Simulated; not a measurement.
# CuSn (Sorosite): equation of state with r2SCAN

The system is CuSn (Sorosite).

```
CELL_PARAMETERS angstrom
4.19000 0.00000 0.00000
-2.09500 3.62865 0.00000
0.00000 0.00000 5.08600
ATOMIC_POSITIONS crystal
Sn 0.66667 0.33333 0.75000
Sn 0.33333 0.66667 0.25000
Cu 0.00000 0.00000 0.50000
Cu 0.00000 0.00000 0.00000
```

```yaml
Program: an electronic-structure code
Task: equation of state
Functional: r2SCAN
Potentials_or_basis: built-in PAW
Cutoff: 500 eV
Density_cutoff: 2000 eV
k_mesh: 7 × 7 × 5
Occupations: fermi-dirac, width 0.05 eV
Spin: no spin polarisation
```

| Item | Value |
| --- | --- |
| Equilibrium volume | 18.60 Å³/atom |
| Bulk modulus at fixed shape and positions | 88 GPa |
| Pressure derivative of the bulk modulus | 4.8 |

Energy against volume, from the lowest point:
```
volume (Å³/atom)  energy (meV/atom)
          18.172               2.79
          18.559               0.00
          18.945               1.67
          19.332               7.32
          19.719              16.50
          20.105              28.81
          20.492              43.83
```


Caveat: the cell was scaled at fixed shape and fractional positions, which overstates the stiffness of a crystal with free parameters, most of all of layers and chains; the PAW data sets were made with another functional, which shifts forces and pressure a little.

Run time: a run of the r2SCAN equation of state behind this (4 atoms in its input) took 37 s on 2 threads of Intel Xeon Platinum 8375C (Ice Lake). The host was shared with other jobs. The program was a development build.
